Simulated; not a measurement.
# Sc5Te: properties of a relaxed candidate, part 2 of 4

Aim: for this structure of Sc5Te, see whether it has a gap, which orbitals make up the states near it and how charge is shared, tighten the relaxation, test it by its phonons and repeat the electronic structure at other levels of theory.

DFT PBE, scalar-relativistic, plane waves, PAW. The steps go on from the part before.

**3. Tight relaxation for the response runs, on the response runs' mesh and smearing**

The input, input.yaml:

```yaml
crystal:
  lattice:
    - [3.786800736, 0.0, 0.0]
    - [0.0, 3.786800736, 0.0]
    - [0.0, 0.0, 10.042133452]
  atoms:
    - { symbol: Sc, position: [0.5, 0.5, 0.3329780522] }
    - { symbol: Sc, position: [0.5, 0.5, 0.6670219478] }
    - { symbol: Sc, position: [0.0, 0.0, 0.1576156147] }
    - { symbol: Sc, position: [0.0, 0.0, 0.8423843853] }
    - { symbol: Sc, position: [0.0, 0.0, 0.5] }
    - { symbol: Te, position: [0.5, 0.5, 0.0] }
basis:
  ecutwfc: 420
kpoints:
  mp_grid: { grid: [10, 10, 4] }
hamiltonian:
  xc: pbe
scf:
  occupations: { method: fermi_dirac, width: 0.15 }
output:
  forces: true
  stress: true
  eigenvalues: true
relax:
  adjacent_minimum: "off"
  f_tol: 0.001
  max_steps: 60
  cell: { stress_tol: 0.01 }
```

The run is started by

```console
> dft run input.yaml --threads 1 --pin off --max-ram 2560MiB --backend cpu --events-out ev --progress --plain --runs-dir out
```

Output:

```text
Warning: RAYON_NUM_THREADS=1 ignored (pool sized by the plan → 1); use --threads N
band count auto-derived: 45 (N_el = 71.0; filled up to band 36; 43 by the electrons, moments and atoms)
Engine: dft, aarch64-unknown-linux-gnu
Pseudopotentials: kind: paw
Pseudopotential: Sc, paw, valence charge 11, recommended cutoff 420 eV (normal), Sc.paw
Pseudopotential: Te, paw, valence charge 16, recommended cutoff 420 eV (normal), Te.paw
Functional definition: PBE
  parameter kappa = 0.804
  parameter beta = 0.06672455060314922
  exchange = pbe_x(kappa = kappa, mu = beta*pi^2/3)
  correlation = pbe_c(beta = beta)
Crystal: 6 atoms, lattice volume = 144.003 Å³
Basis set: ecut = 420 eV, 2777 PW (Γ), exchange–correlation on 54×54×144 points (8 copies of the dense FFT grid, shifted against one another)
Bands: 45, of which v1, the nominal top of the filled ones, is band 36 counted from 1 (35 counted from 0)
Symmetry: 16 space group operations
Space group: P4/mmm (ITA 123), of the structure as read, at distance tolerance 5.2e-5 Å
k-points: 63 of 400
Non-local potential: Sc, projectors of the file, l = 0: 3, l = 1: 2, l = 2: 3, l = 3: 1
Non-local potential: Te, projectors of the file, l = 0: 2, l = 1: 2, l = 2: 2, l = 3: 2
PAW form: soft (Blöchl's): semilocal exchange-correlation on the pseudo side does not see the compensation charge
PAW one-centre angular grid: Sc, 590 points (default); XC on 64 Gauss nodes
PAW one-centre angular grid: Te, 590 points (default); XC on 64 Gauss nodes
Initial density: superposition of atomic densities (neutral atoms: chi_scale 0, normalization atom), corrected by the library's trained network
Initial wavefunctions: pseudopotential atomic-orbital guess
Functional: x = pbe(κ = 0.804, μ = 0.2195149727645171), c = pbe(β = 0.06672455060314922)
SCF iter   1: F=—  HF=-17661.363416 eV  |F-HF|=—  |Δ(HF+E_count)|=         —  Δρ=4.14e-3  dr2=5.76e-2  ethr=1.77e-3  ⟨swp⟩=7.6  Hψ=12100  notcnv=0
preconditioner: auto → Kerker (q_TF=auto, 2.425 Å⁻¹)  [metal: Δε(μ)=0.009 eV  Ē_g=4.133 eV  σ=0.150 eV  W_gap=0.01  n_scr=30 (ndim 8)  ℏωp=14.2 eV  f_vac=0.000  D(μ)=8.51/eV (n_scr^D=74)]
SCF iter   2: F=—  HF=-17661.359794 eV  |F-HF|=—  |Δ(HF+E_count)|=   3.62e-3  Δρ=2.04e-3  dr2=9.62e-3  ethr=8.11e-5  ⟨swp⟩=1.7  Hψ=3444  notcnv=0
SCF iter   3: F=—  HF=-17661.359432 eV  |F-HF|=—  |Δ(HF+E_count)|=   3.62e-4  Δρ=5.98e-4  dr2=6.72e-4  ethr=1.36e-5  ⟨swp⟩=2.0  Hψ=3301  notcnv=0
SCF iter   4: F=—  HF=-17661.359433 eV  |F-HF|=—  |Δ(HF+E_count)|=   4.58e-7  Δρ=1.94e-4  dr2=6.52e-5  ethr=9.47e-7  ⟨swp⟩=2.0  Hψ=4935  notcnv=0
SCF iter   5: F=—  HF=-17661.359370 eV  |F-HF|=—  |Δ(HF+E_count)|=   6.27e-5  Δρ=3.92e-5  dr2=2.99e-6  ethr=9.19e-8  ⟨swp⟩=2.0  Hψ=4992  notcnv=0
SCF iter   6: F=—  HF=-17661.359370 eV  |F-HF|=—  |Δ(HF+E_count)|=   9.80e-8  Δρ=1.18e-5  dr2=2.11e-7  ethr=4.21e-9  ⟨swp⟩=2.6  Hψ=4070  notcnv=0
SCF iter   7: F=-17661.359370 eV  HF=-17661.359370 eV  |F-HF|=6.60e-9  |Δ(HF+E_count)|=   3.23e-8  Δρ=2.70e-6  dr2=1.27e-8  ethr=1.41e-10  ⟨swp⟩=7.8  Hψ=11067  notcnv=0
the search or the solves at the SCF's close seem to have found levels that the self-consistency loop had missed (the run counts 1). By its estimate they hold 2.68e-10 electrons. The energies and the density leave them out; if the run goes on with those levels, later outputs use occupations computed again with them
SCF 1 converged in 7 iterations: F = -17661.359370 eV  dr2 = 1.27e-8
relax step   1: F+E_penalty+E_count = -17661.35937040 eV  Δ(F+E_penalty+E_count) = +0.000e0 eV  max|allowed force component| = 2.085e-2 eV/Å  Δτ_max = 0.0000 Å  P = +0.173 GPa  Ω = 144.003 Å³  (7 SCF iters, dr2 threshold 1.00e-7 eV, accepted)
Crystal: 6 atoms, lattice volume = 144.631 Å³
Initial density: handed on by an earlier stage of this run
Initial wavefunctions: those handed on with the density
iter 1 solved again at ethr=1.25e-4 eV; its pass at ethr=3.10e-3 eV (dr2=8.85e-2 eV) is discarded
SCF iter   1: F=—  HF=-17661.363433 eV  |F-HF|=—  |Δ(HF+E_count)|=         —  Δρ=2.31e-3  dr2=8.86e-2  ethr=1.25e-4  ⟨swp⟩=1.0  Hψ=10983  notcnv=0
preconditioner: auto → Kerker (q_TF=auto, 2.423 Å⁻¹)  [metal: Δε(μ)=0.015 eV  Ē_g=4.133 eV  σ=0.150 eV  W_gap=0.03  n_scr=30 (ndim 8)  ℏωp=14.1 eV  f_vac=0.000  D(μ)=8.59/eV (n_scr^D=74)]
SCF iter   2: F=—  HF=-17661.360675 eV  |F-HF|=—  |Δ(HF+E_count)|=   2.76e-3  Δρ=8.37e-4  dr2=1.62e-2  ethr=1.25e-4  ⟨swp⟩=1.0  Hψ=2835  notcnv=0
SCF iter   3: F=—  HF=-17661.359980 eV  |F-HF|=—  |Δ(HF+E_count)|=   6.96e-4  Δρ=2.34e-4  dr2=3.99e-4  ethr=2.28e-5  ⟨swp⟩=1.0  Hψ=2836  notcnv=0
SCF iter   4: F=—  HF=-17661.359922 eV  |F-HF|=—  |Δ(HF+E_count)|=   5.80e-5  Δρ=6.18e-5  dr2=1.34e-5  ethr=5.62e-7  ⟨swp⟩=2.0  Hψ=3578  notcnv=0
SCF iter   5: F=—  HF=-17661.359859 eV  |F-HF|=—  |Δ(HF+E_count)|=   6.26e-5  Δρ=2.06e-5  dr2=9.97e-7  ethr=1.89e-8  ⟨swp⟩=2.0  Hψ=3853  notcnv=0
SCF iter   6: F=-17661.359859 eV  HF=-17661.359859 eV  |F-HF|=1.38e-8  |Δ(HF+E_count)|=   1.28e-7  Δρ=5.73e-6  dr2=5.63e-8  ethr=4.00e-10  ⟨swp⟩=7.5  Hψ=12048  notcnv=0
SCF 2 converged in 6 iterations: F = -17661.359859 eV  dr2 = 5.63e-8
relax step   2: F+E_penalty+E_count = -17661.35985898 eV  Δ(F+E_penalty+E_count) = -4.886e-4 eV  max|allowed force component| = 1.763e-2 eV/Å  Δτ_max = 0.0072 Å  P = -0.086 GPa  Ω = 144.631 Å³  energy of the carried Pulay correction = -9.958e-5 eV  (6 SCF iters, dr2 threshold 2.84e-7 eV, accepted)
Crystal: 6 atoms, lattice volume = 144.453 Å³
iter 1 solved again at ethr=8.06e-6 eV; its pass at ethr=3.10e-3 eV (dr2=5.72e-3 eV) is discarded
SCF iter   1: F=—  HF=-17661.360316 eV  |F-HF|=—  |Δ(HF+E_count)|=         —  Δρ=6.16e-4  dr2=5.74e-3  ethr=8.06e-6  ⟨swp⟩=1.0  Hψ=10974  notcnv=0
preconditioner: auto → Kerker (q_TF=auto, 2.424 Å⁻¹)  [metal: Δε(μ)=0.005 eV  Ē_g=4.120 eV  σ=0.150 eV  W_gap=0.01  n_scr=30 (ndim 8)  ℏωp=14.2 eV  f_vac=0.000  D(μ)=8.66/eV (n_scr^D=74)]
SCF iter   2: F=—  HF=-17661.360138 eV  |F-HF|=—  |Δ(HF+E_count)|=   1.77e-4  Δρ=2.29e-4  dr2=1.07e-3  ethr=8.06e-6  ⟨swp⟩=1.0  Hψ=2835  notcnv=0
SCF iter   3: F=—  HF=-17661.360089 eV  |F-HF|=—  |Δ(HF+E_count)|=   4.93e-5  Δρ=6.10e-5  dr2=2.59e-5  ethr=1.51e-6  ⟨swp⟩=1.2  Hψ=2845  notcnv=0
SCF iter   4: F=—  HF=-17661.360017 eV  |F-HF|=—  |Δ(HF+E_count)|=   7.26e-5  Δρ=1.54e-5  dr2=9.11e-7  ethr=3.64e-8  ⟨swp⟩=2.0  Hψ=3591  notcnv=0
SCF iter   5: F=—  HF=-17661.360016 eV  |F-HF|=—  |Δ(HF+E_count)|=   9.27e-8  Δρ=5.05e-6  dr2=5.76e-8  ethr=1.28e-9  ⟨swp⟩=2.0  Hψ=3841  notcnv=0
SCF iter   6: F=-17661.360016 eV  HF=-17661.360016 eV  |F-HF|=1.02e-9  |Δ(HF+E_count)|=   9.14e-9  Δρ=1.48e-6  dr2=3.84e-9  ethr=4.49e-11  ⟨swp⟩=5.9  Hψ=10548  notcnv=0
SCF 3 converged in 6 iterations: F = -17661.360016 eV  dr2 = 3.84e-9
relax step   3: F+E_penalty+E_count = -17661.36001645 eV  Δ(F+E_penalty+E_count) = -1.575e-4 eV  max|allowed force component| = 7.955e-4 eV/Å  Δτ_max = 0.0027 Å  P = -0.012 GPa  Ω = 144.453 Å³  energy of the carried Pulay correction = -7.146e-5 eV  (6 SCF iters, dr2 threshold 3.19e-8 eV, accepted)
Crystal: 6 atoms, lattice volume = 144.415 Å³
Basis set: ecut = 420 eV, 2769 PW (Γ), exchange–correlation on 54×54×144 points (8 copies of the dense FFT grid, shifted against one another)
iter 1 solved again at ethr=3.40e-9 eV; its pass at ethr=3.10e-3 eV (dr2=2.42e-6 eV) is discarded
SCF iter   1: F=—  HF=-17661.360089 eV  |F-HF|=—  |Δ(HF+E_count)|=         —  Δρ=2.34e-5  dr2=2.32e-6  ethr=3.40e-9  ⟨swp⟩=2.9  Hψ=13496  notcnv=0
preconditioner: auto → Kerker (q_TF=auto, 2.424 Å⁻¹)  [metal: Δε(μ)=0.012 eV  Ē_g=4.125 eV  σ=0.150 eV  W_gap=0.02  n_scr=30 (ndim 8)  ℏωp=14.2 eV  f_vac=0.000  D(μ)=8.65/eV (n_scr^D=74)]
SCF iter   2: F=—  HF=-17661.360025 eV  |F-HF|=—  |Δ(HF+E_count)|=   6.39e-5  Δρ=1.21e-5  dr2=5.30e-7  ethr=3.27e-9  ⟨swp⟩=2.0  Hψ=2959  notcnv=0
SCF iter   3: F=—  HF=-17661.360025 eV  |F-HF|=—  |Δ(HF+E_count)|=   1.14e-7  Δρ=3.44e-6  dr2=6.26e-8  ethr=7.46e-10  ⟨swp⟩=2.0  Hψ=3388  notcnv=0
SCF iter   4: F=—  HF=-17661.360025 eV  |F-HF|=—  |Δ(HF+E_count)|=   1.22e-8  Δρ=9.90e-7  dr2=3.37e-9  ethr=8.81e-11  ⟨swp⟩=2.0  Hψ=3687  notcnv=0
iter 5 did not close the SCF: its close was put off for the readings that it lacked (scf_convergence_deferred on its scf_iter line)
SCF iter   5: F=-17661.360025 eV  HF=-17661.360025 eV  |F-HF|=1.93e-10  |Δ(HF+E_count)|=   1.08e-9  Δρ=3.86e-7  dr2=3.89e-10  ethr=4.74e-12  ⟨swp⟩=2.0  Hψ=5080  notcnv=0
SCF iter   6: F=-17661.360025 eV  HF=-17661.360025 eV  |F-HF|=1.09e-11  |Δ(HF+E_count)|=  3.27e-11  Δρ=8.92e-8  dr2=1.41e-11  ethr=1.00e-12  ⟨swp⟩=3.0  Hψ=8823  notcnv=0
SCF 4 converged in 6 iterations: F = -17661.360025 eV  dr2 = 1.41e-11
relax step   4: F+E_penalty+E_count = -17661.36002512 eV  Δ(F+E_penalty+E_count) = -8.668e-6 eV  max|allowed force component| = 6.027e-4 eV/Å  Δτ_max = 0.0003 Å  P = +0.004 GPa  Ω = 144.415 Å³  energy of the carried Pulay correction = -6.540e-5 eV  (6 SCF iters, dr2 threshold 7.87e-10 eV, accepted)
Initial wavefunctions: pseudopotential atomic-orbital guess (no wavefunctions were taken with the density)
iter 1 solved again at ethr=1.36e-6 eV; its pass at ethr=3.10e-3 eV (dr2=9.65e-4 eV) is discarded
SCF iter   1: F=—  HF=-17661.360146 eV  |F-HF|=—  |Δ(HF+E_count)|=         —  Δρ=4.01e-5  dr2=5.23e-8  ethr=1.36e-6  ⟨swp⟩=3.4  Hψ=18639  notcnv=0
eigensolver tolerance schedule: the retry pair's looser diagonalisation over-reported the residual by 18444.20 of it (diagonalisation noise at an unbounded share of the residual, at the tolerance the schedule requests for it); recorded, not acted on — ethr = c·dr2/N_el stays at c = 1.0e-1
preconditioner: auto → Kerker (q_TF=auto, 2.424 Å⁻¹)  [metal: Δε(μ)=0.012 eV  Ē_g=4.126 eV  σ=0.150 eV  W_gap=0.02  n_scr=30 (ndim 8)  ℏωp=14.2 eV  f_vac=0.000  D(μ)=8.65/eV (n_scr^D=74)]
SCF iter   2: F=—  HF=-17661.360090 eV  |F-HF|=—  |Δ(HF+E_count)|=   5.58e-5  Δρ=2.06e-5  dr2=1.51e-8  ethr=7.37e-11  ⟨swp⟩=3.9  Hψ=8269  notcnv=0
SCF iter   3: F=—  HF=-17661.360093 eV  |F-HF|=—  |Δ(HF+E_count)|=   2.54e-6  Δρ=1.79e-6  dr2=2.39e-10  ethr=2.13e-11  ⟨swp⟩=2.5  Hψ=4123  notcnv=0
SCF iter   4: F=—  HF=-17661.360093 eV  |F-HF|=—  |Δ(HF+E_count)|=   1.83e-8  Δρ=3.45e-7  dr2=3.42e-11  ethr=1.00e-12  ⟨swp⟩=1.4  Hψ=3301  notcnv=0
SCF iter   5: F=—  HF=-17661.360093 eV  |F-HF|=—  |Δ(HF+E_count)|=  1.09e-11  Δρ=1.01e-7  dr2=3.60e-12  ethr=1.00e-12  ⟨swp⟩=1.0  Hψ=2835  notcnv=0
iter 6 did not close the SCF: its close was put off for the readings that it lacked (scf_convergence_deferred on its scf_iter line)
SCF iter   6: F=-17661.360093 eV  HF=-17661.360093 eV  |F-HF|=0.00e0  |Δ(HF+E_count)|=    0.00e0  Δρ=2.03e-8  dr2=2.63e-13  ethr=1.00e-12  ⟨swp⟩=1.0  Hψ=2835  notcnv=0
iter 7 did not close the SCF: its close was put off for the readings that it lacked (scf_convergence_deferred on its scf_iter line)
SCF iter   7: F=-17661.360093 eV  HF=-17661.360093 eV  |F-HF|=7.28e-12  |Δ(HF+E_count)|=  7.28e-12  Δρ=2.58e-9  dr2=1.55e-14  ethr=1.00e-12  ⟨swp⟩=1.0  Hψ=2835  notcnv=0
iter 8 did not close the SCF: its close was put off for the readings that it lacked (scf_convergence_deferred on its scf_iter line)
SCF iter   8: F=-17661.360093 eV  HF=-17661.360093 eV  |F-HF|=0.00e0  |Δ(HF+E_count)|=  7.28e-12  Δρ=1.40e-9  dr2=1.81e-15  ethr=1.00e-12  ⟨swp⟩=1.0  Hψ=2835  notcnv=0
iter 9 did not close the SCF: its close was put off for the readings that it lacked (scf_convergence_deferred on its scf_iter line)
SCF iter   9: F=-17661.360093 eV  HF=-17661.360093 eV  |F-HF|=3.64e-12  |Δ(HF+E_count)|=  3.64e-12  Δρ=7.14e-10  dr2=2.90e-16  ethr=1.00e-12  ⟨swp⟩=1.0  Hψ=2835  notcnv=0
SCF iter  10: F=-17661.360093 eV  HF=-17661.360093 eV  |F-HF|=0.00e0  |Δ(HF+E_count)|=   1.64e-9  Δρ=1.88e-10  dr2=2.70e-16  ethr=1.00e-12  ⟨swp⟩=2.3  Hψ=7041  notcnv=0
SCF 5 converged in 10 iterations: F = -17661.360093 eV  dr2 = 2.70e-16
relax step   5: F+E_penalty+E_count = -17661.36009285 eV  Δ(F+E_penalty+E_count) = -6.773e-5 eV  max|allowed force component| = 6.035e-4 eV/Å  Δτ_max = 0.0000 Å  P = +0.003 GPa  Ω = 144.415 Å³  stress off target by 4.32e-3 GPa  SCF on the basis re-selected at this cell (its energy is not comparable with the rows above)  (10 SCF iters)
basis re-selected at this cell: Δ(F+E_penalty+E_count) = -6.773e-5 eV, ΔP = -0.000 GPa vs the last step (what re-selecting the basis moved, of the pressure what is left beyond the Pulay correction that the steps carried, after the strain that the cell walked since its last selection, with what the two solves' SCF thresholds leave and, on support functions, any second-order correction that the steps lacked; it is no measure of the basis error at this ecutwfc). This SCF's stress stands 4.32e-3 GPa from its target on what of the cell is left free (relax.cell.stress_tol is 1.00e-2 GPa) and its largest allowed force component is 6.03e-4 eV/Å (relax.f_tol is 1.00e-3 eV/Å): within both
SCF converged after 10 iterations
Free energy (F): -17661.360093 eV
Harris-Foulkes:  -17661.360093 eV  (|F-HF|=0.00e0)
Internal energy: -17660.718987 eV  (E = F + TS)
E sigma→0 (E₀):  -17661.039540 eV
Entropy (-TS):   -0.641106 eV (-106.851 meV/atom)
Fermi energy:    10.560093 eV
--- Per-component energies (eV) ---
  E_band       = -1032.121524
  E_kinetic    = 1485.491412
  E_local      = -5358.391917  (includes V_loc(G=0)·N_el)
  E_nonlocal   = 106.718478
  E_hartree    = 2223.559797
  E_xc         = -646.482265
  E_vxc        = -750.766193  (∫ρ·V_xc dr)
  E_paw        = -9441.081572  (= ΣΔE_a)
  E_vpaw       = -962.292758  (= ΣTr[D̂ρ^β])
  E_aug_tail   = -0.000139  (compensation charges beyond the density's cutoff)
  E_ewald      = -6030.532779
  E_smearing   = -0.641106  (= −TS)
  E_closure    = 0.000000  (closes the sum)
  Σ components = -17661.360093   (vs F -17661.360093, Δ=0.00e0)
--- Forces (eV/Å), atoms counted from 1 ---
  atom   1  Sc     0.00000000     0.00000000    -0.00009744
  atom   2  Sc     0.00000000     0.00000000     0.00009744
  atom   3  Sc     0.00000000     0.00000000     0.00060346
  atom   4  Sc     0.00000000     0.00000000    -0.00060346
  atom   5  Sc     0.00000000    -0.00000000     0.00000000
  atom   6  Te    -0.00000000    -0.00000000     0.00000000
  max |Σ_I F_I| component: 1.34e-29 eV/Å
--- Stress (GPa, compression-positive) ---
        0.003072       0.000000       0.000000
        0.000000       0.003072       0.000000
        0.000000       0.000000       0.004323
  P = ⅓ Tr σ = 0.0035 GPa (0.035 kbar)
--- Band table (eV; the first three rows and the last of 63) ---
  k-point 0: bands = ["-39.1652", "-39.1498", "-38.9657", "-38.9029", "-38.8816", "-27.0512", "-27.0483", "-27.0483", "-27.0270", "-27.0254", "-17.8347", "-17.8347", "-17.8297", "-17.8147", "-17.8147", "-17.6868", "-17.6355", "-17.6259", "-17.6259", "-17.6108", "-17.4784", "-17.4784", "-17.4533", "-17.4034", "-17.4034", "-2.2565", "4.9353", "6.0227", "8.3347", "8.3347", "8.4228", "9.2719", "9.3217", "9.7798", "10.1296", "10.5101", "11.7590", "11.8399", "11.8399", "12.1000", "12.1000", "12.1448", "12.2065", "12.2672", "12.2672"]
  k-point 1: bands = ["-39.1651", "-39.1500", "-38.9657", "-38.9029", "-38.8816", "-27.0512", "-27.0484", "-27.0484", "-27.0270", "-27.0254", "-17.8335", "-17.8335", "-17.8294", "-17.8162", "-17.8162", "-17.6950", "-17.6357", "-17.6254", "-17.6254", "-17.5979", "-17.4788", "-17.4788", "-17.4580", "-17.4032", "-17.4032", "-2.2561", "4.8387", "6.2857", "8.0282", "8.3346", "8.3346", "9.3798", "9.3915", "9.8711", "9.8849", "10.8028", "11.7794", "11.8771", "11.8771", "12.1046", "12.1188", "12.1188", "12.1399", "12.2269", "12.2269"]
  k-point 2: bands = ["-39.1650", "-39.1502", "-38.9656", "-38.9030", "-38.8816", "-27.0512", "-27.0484", "-27.0484", "-27.0270", "-27.0254", "-17.8320", "-17.8320", "-17.8292", "-17.8179", "-17.8179", "-17.7017", "-17.6358", "-17.6250", "-17.6250", "-17.5861", "-17.4791", "-17.4791", "-17.4633", "-17.4031", "-17.4031", "-2.2556", "4.7622", "6.6202", "7.6095", "8.3345", "8.3345", "9.4672", "9.4939", "9.6682", "9.9300", "11.0589", "11.8055", "11.8780", "11.9333", "11.9333", "12.0781", "12.1054", "12.1054", "12.2029", "12.2029"]
  k-point 62: bands = ["-39.1567", "-39.1416", "-38.9324", "-38.9060", "-38.8995", "-27.0505", "-27.0505", "-27.0465", "-27.0315", "-27.0124", "-17.8904", "-17.8904", "-17.8792", "-17.8792", "-17.8064", "-17.6965", "-17.6965", "-17.6554", "-17.6151", "-17.5503", "-17.5392", "-17.5108", "-17.5108", "-17.3999", "-17.3999", "-0.8831", "5.3954", "5.3954", "6.4560", "9.2280", "9.3522", "9.6218", "10.2807", "10.2807", "10.4012", "10.4012", "10.5851", "10.5851", "11.0808", "11.0808", "11.1295", "11.2624", "12.5120", "12.5120", "13.0868"]
--- Relaxed structure (4 steps of the walk, 4 accepted, 1 SCFs on fresh bases) ---
  F+E_penalty+E_count = -17661.36009285 eV   max|allowed force component| = 6.035e-4 eV/Å   (the final SCF, on the basis selected at the relaxed cell)
  cell:  # Å, volume = 144.4151 Å³
    - [3.784353806292865, 0.0, 0.0]
    - [-1.739265917950867e-35, 3.784353806292865, 0.0]
    - [0.0, 0.0, 10.083912565445711]
  atoms:
    - { symbol: Sc, position: [0.49999999999999994, 0.49999999999999994, 0.3325842085217699] }
    - { symbol: Sc, position: [0.49999999999999994, 0.49999999999999994, 0.6674157914782299] }
    - { symbol: Sc, position: [3.271400846127281e-35, -2.4171281555393877e-36, 0.1571362632147367] }
    - { symbol: Sc, position: [2.9932655515172694e-35, -3.807804628589447e-36, 0.842863736785263] }
    - { symbol: Sc, position: [6.291155473321694e-36, 1.9535693311893683e-36, 0.49999999999999994] }
    - { symbol: Te, position: [0.49999999999999994, 0.49999999999999994, 8.997110173084233e-22] }
```

Run time: 2.4 min. Hardware: 1 thread of Arm Neoverse V1, shared host; peak memory 0.59 GiB.

Step by step:

```
step  E - E(step 1) (eV/cell)  largest force component (eV/Å)  pressure (GPa)  volume (Å³)
   1                   0.0000                          0.0209            0.17       144.00
   2                  -0.0005                          0.0176           -0.09       144.63
   3                  -0.0006                          0.0008           -0.01       144.45
   4                  -0.0007                          0.0006            0.00       144.42
   5                  -0.0007                          0.0006            0.00       144.42
```

Step 1 is the start. Step 5 repeats the geometry before it on a plane-wave basis chosen anew for that cell, so its energy need not be comparable with the rows above.

|  | before | after | change |
| --- | --- | --- | --- |
| a (Å) | 3.787 | 3.784 | -0.1 % |
| b (Å) | 3.787 | 3.784 | -0.1 % |
| c (Å) | 10.042 | 10.084 | +0.4 % |
| volume (Å³/atom) | 24.00 | 24.07 | +0.3 % |
| shortest distance (Å) | 3.110 | 3.110 | 0.0 % |
| space group (0.01 Å) | P4/mmm | P4/mmm | same |

The run keeps the 16 symmetry operations of the start, so it could not have lowered the symmetry.

[end of part 2 of 4]
